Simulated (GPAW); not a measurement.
Sb3Au in GPAW: convergence with k mesh

Input of the first run (k mesh 2 × 2 × 2); the others differ in this setting and in those tied to it:

run.py

```python
from ase.dft.bandgap import bandgap
from ase.io import read, write
from ase.units import GPa
from gpaw import GPAW, PW

atoms = read('POSCAR')

calc = GPAW(mode=PW(600),
            xc='MGGA_X_R2SCAN+MGGA_C_R2SCAN',
            kpts={'size': (2, 2, 2), 'gamma': True},
            occupations={'name': 'fermi-dirac', 'width': 0.05},
            nbands=45,
            convergence={'density': 1e-05, 'energy': 1e-05},
            maxiter=100,
            txt='gpaw.txt')
atoms.calc = calc
energy = atoms.get_potential_energy()
forces = atoms.get_forces()
stress = atoms.get_stress()
calc.write('gs.gpw')
write('result.traj', atoms)
print(f'Energy: {energy:.6f} eV')
print('Forces (eV/A):')
print(forces.round(4))
print('Stress (GPa):', (stress / GPa).round(3))
print('Fermi level:', round(calc.get_fermi_level(), 4), 'eV')
print(f'Gap: {bandgap(calc)[0]:.4f} eV, direct: {bandgap(calc, direct=True)[0]:.4f} eV')
```

The input POSCAR:

```
Sb3Au
1.0
   -3.0400000000      3.0400000000      3.0400000000
    3.0400000000     -3.0400000000      3.0400000000
    3.0400000000      3.0400000000     -3.0400000000
Au Sb
1 3
Direct
    0.0000000000      0.0000000000      0.0000000000
    0.5000000000      0.5000000000      0.0000000000
    0.5000000000      0.0000000000      0.5000000000
    0.0000000000      0.5000000000      0.5000000000
```

Potentials or basis: GPAW PAW data sets (gpaw-data 1.2.1), pw.

Run with:

```bash
$ OMP_NUM_THREADS=1 python run.py
```

Hardware: 1 thread of Intel(R) Xeon(R) Platinum 8488C (Sapphire Rapids), on a shared host.

| k mesh | energy less the tightest run, at zero smearing (meV/atom) | pressure (GPa) | SCF cycles | CPU time (s) | peak memory (GiB) |
| --- | --- | --- | --- | --- | --- |
| 2 × 2 × 2 | 308.67 | -6.06 | 12 | 29 | 0.4 |
| 3 × 3 × 3 | -234.55 | -5.28 | 11 | 33 | 0.4 |
| 4 × 4 × 4 | 88.36 | -5.00 | 11 | 60 | 0.41 |
| 5 × 5 × 5 | -25.42 | -4.53 | 11 | 69 | 0.42 |
| 6 × 6 × 6 | 15.36 | -5.09 | 12 | 120 | 0.43 |
| 7 × 7 × 7 | -20.27 | -4.63 | 11 | 140 | 0.44 |
| 8 × 8 × 8 | 0.00 | -4.93 | 12 | 200 | 0.48 |

Not settled before the last step: the energy (to 1 meV/atom), the pressure (to 0.1 GPa). Meshes of other sizes hit other points, so gaps and Fermi surfaces needn't settle smoothly. The tightest run that finished is the yardstick and may itself not be fully converged.

Caveat, for the tightest run too: with these Cu and Au data sets, volumes or pressures lay over 1.5 % or 2 GPa off other programs in two to four cells of ten; the PAW data sets were made with another functional, which shifts forces and pressure a little. The run has no spin-orbit coupling, so splittings on Au, Sb are missing.
